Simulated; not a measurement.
# CaSb2: response properties, part 2 of 3

The task, for CaSb2: tighten the relaxation for response calculations, get the zone-centre modes, read the electric field gradients at the nuclei and compute the elastic constants.

DFT LDA, scalar-relativistic, plane waves, PAW.

## 3. Zone-centre modes

input.yaml

```yaml
crystal:
  lattice:
    - [4.5264245139, 0.0, -0.0834475204]
    - [0.0, 4.2189099714, 0.0]
    - [-2.1119086423, 0.0, 8.2697834882]
  atoms:
    - { symbol: Ca, position: [0.3971675998, 0.25, 0.2943735642] }
    - { symbol: Ca, position: [0.6028324002, 0.75, 0.7056264358] }
    - { symbol: Sb, position: [0.7554601309, 0.25, 0.0110122244] }
    - { symbol: Sb, position: [0.2445398691, 0.75, 0.9889877756] }
    - { symbol: Sb, position: [0.062489734, 0.25, 0.6249320746] }
    - { symbol: Sb, position: [0.937510266, 0.75, 0.3750679254] }
basis:
  ecutwfc: 420
kpoints:
  mp_grid: { grid: [8, 8, 6] }
hamiltonian:
  xc: lda
scf:
  occupations: { method: fermi_dirac, width: 0.15 }
output:
  eigenvalues: true
phonons:
  method: dfpt
  eigenvectors: true
```

Started as:

```console
$ dft run input.yaml --threads 2 --pin off --max-ram 6144MiB --backend cpu --events-out ev --progress --plain --runs-dir out
```

Log:

```text
Warning: RAYON_NUM_THREADS=2 ignored (pool sized by the plan → 2); use --threads N
band count auto-derived: 49 (N_el = 80.0; filled up to band 40; 48 by the electrons, moments and atoms)
zone centre: on kpoints.mp_grid the ground state, and the responses unless they are solved on pairs of k-points, stand on 130 of the mesh's 384 k-points, reduced under 2 symmetry operations, with k and −k counted as one. Each operation leaves every solved displacement unchanged or reverses it
Engine: dft, x86_64-unknown-linux-gnu
Pseudopotentials: kind: paw
Pseudopotential: Ca, paw, valence charge 10, recommended cutoff 420 eV (normal), Ca.paw
Pseudopotential: Sb, paw, valence charge 15, recommended cutoff 420 eV (normal), Sb.paw
Functional definition: SPW92
  exchange = slater_x
  correlation = pw_c
Crystal: 6 atoms, lattice volume = 157.181 Å³
Basis set: ecut = 420 eV, 3063 PW (Γ), exchange–correlation on 64×60×120 points (8 copies of the dense FFT grid, shifted against one another)
Bands: 49, of which v1, the nominal top of the filled ones, is band 40 counted from 1 (39 counted from 0)
Symmetry: 4 space group operations
k-points: 130 of 384 (irreducible under 2 space group operations, time reversal used)
Non-local potential: Ca, projectors of the file, l = 0: 3, l = 1: 2, l = 2: 2
Non-local potential: Sb, projectors of the file, l = 0: 2, l = 1: 2, l = 2: 2, l = 3: 2
PAW form: soft (Blöchl's): semilocal exchange-correlation on the pseudo side does not see the compensation charge
PAW frozen core: Ca, regenerated for the run's functional, and the local potential with it (the file was generated under x = pbe(κ = 0.804, μ = 0.2195149727645171), c = pbe(β = 0.06672455060314922))
PAW frozen core: Sb, regenerated for the run's functional, and the local potential with it (the file was generated under x = pbe(κ = 0.804, μ = 0.2195149727645171), c = pbe(β = 0.06672455060314922))
PAW one-centre angular grid: Ca, 110 points (default); XC on 64 Gauss nodes
PAW one-centre angular grid: Sb, 590 points (default); XC on 64 Gauss nodes
Initial density: superposition of atomic densities (neutral atoms: chi_scale 0, normalization atom), corrected by the library's trained network
Initial wavefunctions: pseudopotential atomic-orbital guess
Functional: x = slater, c = lda
SCF iter   1: F=—  HF=-28892.790440 eV  |F-HF|=—  |Δ(HF+E_count)|=         —  Δρ=6.88e-3  dr2=5.71e-2  ethr=1.77e-3  ⟨swp⟩=10.9  Hψ=30777  notcnv=0
preconditioner: auto → Kerker (q_TF=auto, 2.438 Å⁻¹)  [metal: Δε(μ)=0.006 eV  Ē_g=7.392 eV  σ=0.150 eV  W_gap=0.01  n_scr=44 (ndim 8)  ℏωp=14.5 eV  f_vac=0.000  D(μ)=1.79/eV (n_scr^D=2)]
SCF iter   2: F=—  HF=-28892.781686 eV  |F-HF|=—  |Δ(HF+E_count)|=   8.75e-3  Δρ=3.46e-3  dr2=1.89e-2  ethr=7.14e-5  ⟨swp⟩=1.8  Hψ=7841  notcnv=0
SCF iter   3: F=—  HF=-28892.777748 eV  |F-HF|=—  |Δ(HF+E_count)|=   3.94e-3  Δρ=5.19e-4  dr2=1.56e-3  ethr=2.37e-5  ⟨swp⟩=2.3  Hψ=8309  notcnv=0
SCF iter   4: F=—  HF=-28892.777493 eV  |F-HF|=—  |Δ(HF+E_count)|=   2.55e-4  Δρ=1.47e-4  dr2=8.79e-5  ethr=1.95e-6  ⟨swp⟩=2.0  Hψ=7553  notcnv=0
SCF iter   5: F=—  HF=-28892.777475 eV  |F-HF|=—  |Δ(HF+E_count)|=   1.83e-5  Δρ=5.54e-5  dr2=1.50e-5  ethr=1.10e-7  ⟨swp⟩=2.1  Hψ=8220  notcnv=0
SCF iter   6: F=—  HF=-28892.777471 eV  |F-HF|=—  |Δ(HF+E_count)|=   4.24e-6  Δρ=2.00e-5  dr2=1.72e-6  ethr=1.88e-8  ⟨swp⟩=3.0  Hψ=11683  notcnv=0
SCF iter   7: F=—  HF=-28892.777471 eV  |F-HF|=—  |Δ(HF+E_count)|=   2.79e-7  Δρ=5.48e-6  dr2=1.60e-7  ethr=2.15e-9  ⟨swp⟩=3.0  Hψ=11941  notcnv=0
SCF iter   8: F=—  HF=-28892.777471 eV  |F-HF|=—  |Δ(HF+E_count)|=   3.60e-8  Δρ=1.72e-6  dr2=1.36e-8  ethr=2.01e-10  ⟨swp⟩=2.0  Hψ=7649  notcnv=0
SCF iter   9: F=—  HF=-28892.777471 eV  |F-HF|=—  |Δ(HF+E_count)|=   3.18e-9  Δρ=6.18e-7  dr2=6.89e-10  ethr=1.70e-11  ⟨swp⟩=2.1  Hψ=8500  notcnv=0
SCF iter  10: F=—  HF=-28892.777471 eV  |F-HF|=—  |Δ(HF+E_count)|=  2.95e-10  Δρ=1.49e-7  dr2=4.12e-11  ethr=1.00e-12  ⟨swp⟩=2.0  Hψ=10703  notcnv=0
SCF iter  11: F=-28892.777471 eV  HF=-28892.777471 eV  |F-HF|=3.64e-12  |Δ(HF+E_count)|=  3.64e-12  Δρ=3.76e-8  dr2=3.32e-12  ethr=1.00e-12  ⟨swp⟩=7.7  Hψ=28404  notcnv=0
SCF 1 converged in 11 iterations: F = -28892.777471 eV  dr2 = 3.32e-12
DFPT response loops at Γ: preconditioner auto → Kerker (q_TF=auto, 2.438 Å⁻¹) (partly filled bands, converged f_vac=0.000); β = 1.00, the filter's whole step (`scf.mixing.beta` (0.50) is not read by the response loops under this deck's `scf.mixing.preconditioner`; to damp them name `kerker` or `kerker_dos`, under which they read `scf.mixing.beta`, and type it under 1.00, their step now; both keys bind the ground state too); Broyden in place of MSR1
SCF converged after 11 iterations
Free energy (F): -28892.777471 eV
Harris-Foulkes:  -28892.777471 eV  (|F-HF|=3.64e-12)
Internal energy: -28892.639745 eV  (E = F + TS)
E sigma→0 (E₀):  -28892.708608 eV
Entropy (-TS):   -0.137726 eV (-22.954 meV/atom)
Fermi energy:    10.547691 eV
--- Per-component energies (eV) ---
  E_band       = -847.420363
  E_kinetic    = 1397.342931
  E_local      = -7421.036581  (includes V_loc(G=0)·N_el)
  E_nonlocal   = 1600.690447
  E_hartree    = 3213.596967
  E_xc         = -826.894456
  E_vxc        = -735.868458  (∫ρ·V_xc dr)
  E_paw        = -19340.418396  (= ΣΔE_a)
  E_vpaw       = -2115.742572  (= ΣTr[D̂ρ^β])
  E_aug_tail   = -0.000019  (compensation charges beyond the density's cutoff)
  E_ewald      = -7518.722263
  E_core_change = 2.801626  (= ΣΔE_core)
  E_smearing   = -0.137726  (= −TS)
  E_closure    = -0.000000  (closes the sum)
  Σ components = -28892.777471   (vs F -28892.777471, Δ=0.00e0)
--- Band table (eV; the first three rows and the last of 130) ---
  k-point 0: bands = ["-30.0039", "-29.9995", "-18.4880", "-18.4263", "-18.3388", "-18.3360", "-18.2918", "-18.2880", "-18.2789", "-18.2657", "-18.2643", "-18.2524", "-18.2459", "-18.1879", "-18.1642", "-18.1519", "-18.1383", "-18.1354", "-18.1025", "-18.0971", "-18.0883", "-18.0472", "-11.3574", "-11.3297", "-11.3200", "-11.2938", "-11.2732", "-11.2557", "-1.4262", "-0.2986", "2.0080", "4.2893", "7.0490", "7.5194", "7.7153", "8.2547", "8.2606", "8.4469", "9.8945", "11.0097", "11.2545", "11.6902", "12.3118", "12.5000", "12.7319", "13.4651", "13.6075", "13.6513", "13.7546"]
  k-point 1: bands = ["-30.0039", "-29.9996", "-18.4881", "-18.4263", "-18.3388", "-18.3361", "-18.2917", "-18.2880", "-18.2788", "-18.2663", "-18.2637", "-18.2526", "-18.2459", "-18.1880", "-18.1641", "-18.1519", "-18.1385", "-18.1353", "-18.1024", "-18.0971", "-18.0883", "-18.0473", "-11.3555", "-11.3301", "-11.3196", "-11.2958", "-11.2729", "-11.2560", "-1.3766", "-0.4150", "2.1534", "4.2781", "6.9770", "7.0468", "7.7439", "8.2781", "8.3967", "8.7902", "9.9232", "10.9188", "11.1491", "11.7773", "12.4505", "12.5722", "12.8256", "13.4499", "13.4919", "13.6418", "13.7739"]
  k-point 2: bands = ["-30.0038", "-29.9996", "-18.4882", "-18.4262", "-18.3389", "-18.3362", "-18.2915", "-18.2879", "-18.2786", "-18.2669", "-18.2630", "-18.2529", "-18.2459", "-18.1881", "-18.1641", "-18.1518", "-18.1388", "-18.1353", "-18.1025", "-18.0970", "-18.0883", "-18.0473", "-11.3512", "-11.3310", "-11.3188", "-11.3002", "-11.2723", "-11.2567", "-1.2361", "-0.6714", "2.4500", "4.2455", "6.3626", "7.0424", "7.8164", "8.2831", "8.3141", "9.3471", "9.9744", "10.9438", "10.9691", "11.9716", "12.0942", "12.9644", "13.1052", "13.3050", "13.4241", "13.8082", "13.9429"]
  k-point 129: bands = ["-29.9989", "-29.9989", "-18.4054", "-18.4054", "-18.3767", "-18.3767", "-18.2956", "-18.2956", "-18.2528", "-18.2528", "-18.2450", "-18.2450", "-18.2034", "-18.2034", "-18.2019", "-18.2019", "-18.1516", "-18.1516", "-18.0952", "-18.0952", "-18.0592", "-18.0592", "-11.3478", "-11.3478", "-11.3297", "-11.3297", "-11.2911", "-11.2911", "1.0506", "1.0506", "1.5785", "1.5785", "5.3240", "5.3240", "6.9918", "6.9918", "7.7293", "7.7293", "8.9289", "8.9289", "12.0363", "12.0363", "13.1745", "13.1745", "13.9914", "13.9914", "14.7703", "14.7703", "14.9314"]
--- Phonons (Γ-DFPT): 9 representative perturbations + reference, on 130 of 384 k-points (Σ response iterations 27) ---
  k mesh reduced under 2 symmetry operations, with k and −k counted as one. Each operation leaves every solved displacement unchanged or reverses it
  ASR residual: 3.123e-4 → 0.000e0 eV/Å²; symmetrization residual: 2.470e-5 eV/Å²
  ASR residual per site (eV/Å²): 3.12e-4 3.12e-4 6.28e-5 6.28e-5 4.66e-5 4.66e-5
  Γ frequencies (cm⁻¹): 0.00 0.00 0.00 42.77 54.47 60.17 63.90 78.74 79.65 92.33 105.75 131.24 161.64 166.75 174.74 177.58 194.83 199.18
  non-analytic LO–TO correction: not included (Born effective charges unavailable; polar crystals: no LO–TO splitting at Γ)
```

It took 15 min on 2 threads of Intel Xeon at 2.50GHz (Skylake/Cascade Lake), shared host; peak memory 3.1 GiB.

The optical modes at Γ, the three translations left out (i: imaginary):

| cm⁻¹ | meV | modes |
| --- | --- | --- |
| 43 | 5.3 | 1 |
| 54 | 6.8 | 1 |
| 60 | 7.5 | 1 |
| 64 | 7.9 | 1 |
| 79 | 9.8 | 1 |
| 80 | 9.9 | 1 |
| 92 | 11.4 | 1 |
| 106 | 13.1 | 1 |
| 131 | 16.3 | 1 |
| 162 | 20.0 | 1 |
| 167 | 20.7 | 1 |
| 175 | 21.7 | 1 |
| 178 | 22.0 | 1 |
| 195 | 24.2 | 1 |
| 199 | 24.7 | 1 |

Displacements in the lowest optical mode (43 cm⁻¹), eigenvector over the root of the mass, scaled so that the longest move is 1.

| atom | x | y | z |
| --- | --- | --- | --- |
| Ca1 | 0.95 | 0.00 | -0.02 |
| Ca2 | -0.95 | 0.00 | 0.02 |
| Sb3 | 0.84 | 0.00 | -0.02 |
| Sb4 | -0.84 | 0.00 | 0.02 |
| Sb5 | -1.00 | 0.00 | 0.02 |
| Sb6 | 1.00 | 0.00 | -0.02 |

Displacements in the highest mode (199 cm⁻¹), eigenvector over the root of the mass, scaled so that the longest move is 1.

| atom | x | y | z |
| --- | --- | --- | --- |
| Ca1 | 1.00 | 0.00 | -0.02 |
| Ca2 | 1.00 | 0.00 | -0.02 |
| Sb3 | -0.06 | 0.00 | 0.00 |
| Sb4 | -0.06 | 0.00 | 0.00 |
| Sb5 | -0.27 | 0.00 | 0.01 |
| Sb6 | -0.27 | 0.00 | 0.01 |

## 4. Electric field gradients at the nuclei

Changes to input.yaml since step 3:

```diff
@@ -21,5 +21,11 @@
 output:
+  forces: true
+  stress: true
   eigenvalues: true
-phonons:
-  method: dfpt
-  eigenvectors: true
+  efg: {}
+checkpoint:
+  read: start.run
+  write: ck
+  compress: false
+  write_wavefunctions: false
+  write_every: 100000
```

Started as:

```console
$ dft run input.yaml --threads 2 --pin off --max-ram 6144MiB --backend cpu --events-out ev --progress --plain --runs-dir out
```

Log:

```text
Warning: RAYON_NUM_THREADS=2 ignored (pool sized by the plan → 2); use --threads N
band count auto-derived: 49 (N_el = 80.0; filled up to band 40; 48 by the electrons, moments and atoms)
Sb: output.efg is read without spin–orbit coupling, which moves field gradients at and beside such atoms by some per cent and up to a factor of two; PAW files take it under magnetization.noncollinear and magnetization.spin_orbit
[... 7 set-up lines as earlier in the session ...]
Crystal: 6 atoms, lattice volume = 157.181 Å³
Basis set: ecut = 420 eV, 3063 PW (Γ)
Bands: 49, of which v1, the nominal top of the filled ones, is band 40 counted from 1 (39 counted from 0)
[... 2 set-up lines as earlier in the session ...]
k-points: 130 of 384
[... 7 set-up lines as earlier in the session ...]
Initial density: read from a saved state, or passed on in memory by an earlier SCF of this step, an earlier step, the calling program or the single point that the run made first
[... 2 set-up lines as earlier in the session ...]
iter 1 solved again at ethr=5.10e-7 eV; its pass at ethr=3.10e-3 eV (dr2=4.08e-4 eV) is discarded
SCF iter   1: F=—  HF=-28892.777469 eV  |F-HF|=—  |Δ(HF+E_count)|=         —  Δρ=5.54e-7  dr2=3.97e-10  ethr=5.10e-7  ⟨swp⟩=3.0  Hψ=46028  notcnv=0
eigensolver tolerance schedule: the retry pair's looser diagonalisation over-reported the residual by 1028909.44 of it (diagonalisation noise at an unbounded share of the residual, at the tolerance the schedule requests for it); recorded, not acted on — ethr = c·dr2/N_el stays at c = 1.0e-1
preconditioner: auto → Kerker (q_TF=auto, 2.438 Å⁻¹)  [metal: Δε(μ)=0.007 eV  Ē_g=7.352 eV  σ=0.150 eV  W_gap=0.01  n_scr=44 (ndim 8)  ℏωp=14.5 eV  f_vac=0.000  D(μ)=1.78/eV (n_scr^D=2)]
SCF iter   2: F=—  HF=-28892.777469 eV  |F-HF|=—  |Δ(HF+E_count)|=   9.62e-8  Δρ=2.24e-7  dr2=5.20e-11  ethr=1.00e-12  ⟨swp⟩=10.1  Hψ=27987  notcnv=0
SCF iter   3: F=-28892.777469 eV  HF=-28892.777469 eV  |F-HF|=1.82e-11  |Δ(HF+E_count)|=  3.64e-12  Δρ=1.55e-7  dr2=2.71e-11  ethr=1.00e-12  ⟨swp⟩=1.0  Hψ=13662  notcnv=0
SCF 1 converged in 3 iterations: F = -28892.777469 eV  dr2 = 2.71e-11
SCF converged after 3 iterations
Free energy (F): -28892.777469 eV
Harris-Foulkes:  -28892.777469 eV  (|F-HF|=1.82e-11)
Internal energy: -28892.639743 eV  (E = F + TS)
E sigma→0 (E₀):  -28892.708606 eV
Entropy (-TS):   -0.137726 eV (-22.954 meV/atom)
Fermi energy:    10.547691 eV
--- Per-component energies (eV) ---
  E_band       = -847.420458
  E_kinetic    = 1397.342926
  E_local      = -7421.036621  (includes V_loc(G=0)·N_el)
  E_nonlocal   = 1600.690467
  E_hartree    = 3213.597003
  E_xc         = -826.894450
  E_vxc        = -735.868453  (∫ρ·V_xc dr)
  E_paw        = -19340.418411  (= ΣΔE_a)
  E_vpaw       = -2115.742590  (= ΣTr[D̂ρ^β])
  E_aug_tail   = -0.000019  (compensation charges beyond the density's cutoff)
  E_ewald      = -7518.722263
  E_core_change = 2.801626  (= ΣΔE_core)
  E_smearing   = -0.137726  (= −TS)
  E_closure    = 0.000000  (closes the sum)
  Σ components = -28892.777469   (vs F -28892.777469, Δ=0.00e0)
--- Forces (eV/Å), atoms counted from 1 ---
  atom   1  Ca    -0.00004669     0.00000000    -0.00005365
  atom   2  Ca     0.00004669     0.00000000     0.00005365
  atom   3  Sb     0.00005494     0.00000000     0.00001446
  atom   4  Sb    -0.00005494     0.00000000    -0.00001446
  atom   5  Sb     0.00001712     0.00000000    -0.00002125
  atom   6  Sb    -0.00001712     0.00000000     0.00002125
  max |Σ_I F_I| component: 1.36e-20 eV/Å
--- Stress (GPa, compression-positive) ---
        0.000151       0.000000       0.000344
        0.000000       0.000350       0.000000
        0.000344       0.000000      -0.000026
  P = ⅓ Tr σ = 0.0002 GPa (0.002 kbar)
--- PAW observables at the nuclei: V_zz in 10²¹ V/m², potentials from the cell's mean, atoms counted from 1 ---
  atom   1  Ca V_zz =    -0.562080   η = 0.9661   by run symmetry: allowed
            electrostatic potential = -2218.199558 V   contact ρ = none
  atom   2  Ca V_zz =    -0.562080   η = 0.9661   by run symmetry: allowed
            electrostatic potential = -2218.199558 V   contact ρ = none
  atom   3  Sb V_zz =   -28.910911   η = 0.0978   by run symmetry: allowed
            electrostatic potential = -8410.329917 V   contact ρ = none
  atom   4  Sb V_zz =   -28.910911   η = 0.0978   by run symmetry: allowed
            electrostatic potential = -8410.329917 V   contact ρ = none
  atom   5  Sb V_zz =   -36.153341   η = 0.4097   by run symmetry: allowed
            electrostatic potential = -8410.207016 V   contact ρ = none
  atom   6  Sb V_zz =   -36.153341   η = 0.4097   by run symmetry: allowed
            electrostatic potential = -8410.207016 V   contact ρ = none
--- Band table (eV; the first three rows and the last of 130) ---
  k-point 0: bands = ["-30.0039", "-29.9995", "-18.4880", "-18.4263", "-18.3388", "-18.3360", "-18.2918", "-18.2880", "-18.2789", "-18.2657", "-18.2643", "-18.2524", "-18.2459", "-18.1880", "-18.1642", "-18.1519", "-18.1383", "-18.1354", "-18.1025", "-18.0971", "-18.0883", "-18.0472", "-11.3574", "-11.3297", "-11.3200", "-11.2938", "-11.2732", "-11.2557", "-1.4262", "-0.2986", "2.0080", "4.2893", "7.0490", "7.5194", "7.7153", "8.2547", "8.2606", "8.4469", "9.8945", "11.0097", "11.2545", "11.6902", "12.3118", "12.5000", "12.7319", "13.4651", "13.6075", "13.6513", "13.7546"]
  k-point 1: bands = ["-30.0039", "-29.9996", "-18.4881", "-18.4263", "-18.3388", "-18.3361", "-18.2917", "-18.2880", "-18.2788", "-18.2663", "-18.2637", "-18.2526", "-18.2459", "-18.1880", "-18.1642", "-18.1519", "-18.1385", "-18.1354", "-18.1024", "-18.0971", "-18.0883", "-18.0473", "-11.3555", "-11.3301", "-11.3196", "-11.2958", "-11.2729", "-11.2560", "-1.3766", "-0.4150", "2.1534", "4.2781", "6.9770", "7.0468", "7.7439", "8.2781", "8.3967", "8.7902", "9.9232", "10.9188", "11.1491", "11.7773", "12.4505", "12.5722", "12.8256", "13.4499", "13.4919", "13.6418", "13.7739"]
  k-point 2: bands = ["-30.0038", "-29.9996", "-18.4882", "-18.4262", "-18.3389", "-18.3362", "-18.2915", "-18.2879", "-18.2786", "-18.2669", "-18.2630", "-18.2529", "-18.2459", "-18.1881", "-18.1641", "-18.1518", "-18.1388", "-18.1353", "-18.1025", "-18.0970", "-18.0883", "-18.0473", "-11.3512", "-11.3310", "-11.3188", "-11.3002", "-11.2723", "-11.2567", "-1.2361", "-0.6714", "2.4500", "4.2455", "6.3626", "7.0424", "7.8164", "8.2831", "8.3141", "9.3471", "9.9744", "10.9438", "10.9691", "11.9716", "12.0942", "12.9644", "13.1052", "13.3050", "13.4241", "13.8082", "13.9429"]
  k-point 129: bands = ["-29.9989", "-29.9989", "-18.4054", "-18.4054", "-18.3767", "-18.3767", "-18.2956", "-18.2956", "-18.2528", "-18.2528", "-18.2450", "-18.2450", "-18.2034", "-18.2034", "-18.2019", "-18.2019", "-18.1516", "-18.1516", "-18.0952", "-18.0952", "-18.0592", "-18.0592", "-11.3478", "-11.3478", "-11.3297", "-11.3297", "-11.2911", "-11.2911", "1.0506", "1.0506", "1.5785", "1.5785", "5.3240", "5.3240", "6.9918", "6.9918", "7.7293", "7.7293", "8.9289", "8.9289", "12.0363", "12.0363", "13.1745", "13.1745", "13.9914", "13.9914", "14.7703", "14.7703", "14.9314"]
```

It took 52 s on 2 threads of Intel Xeon at 2.50GHz (Skylake/Cascade Lake), shared host; peak memory 0.89 GiB.

One row a distinct site:

| atom | V_zz (10²¹ V/m²) | η |
| --- | --- | --- |
| Ca1 | -0.562 | 0.97 |
| Sb3 | -28.91 | 0.10 |
| Sb5 | -36.15 | 0.41 |

(Part 2 of 3 ends here.)
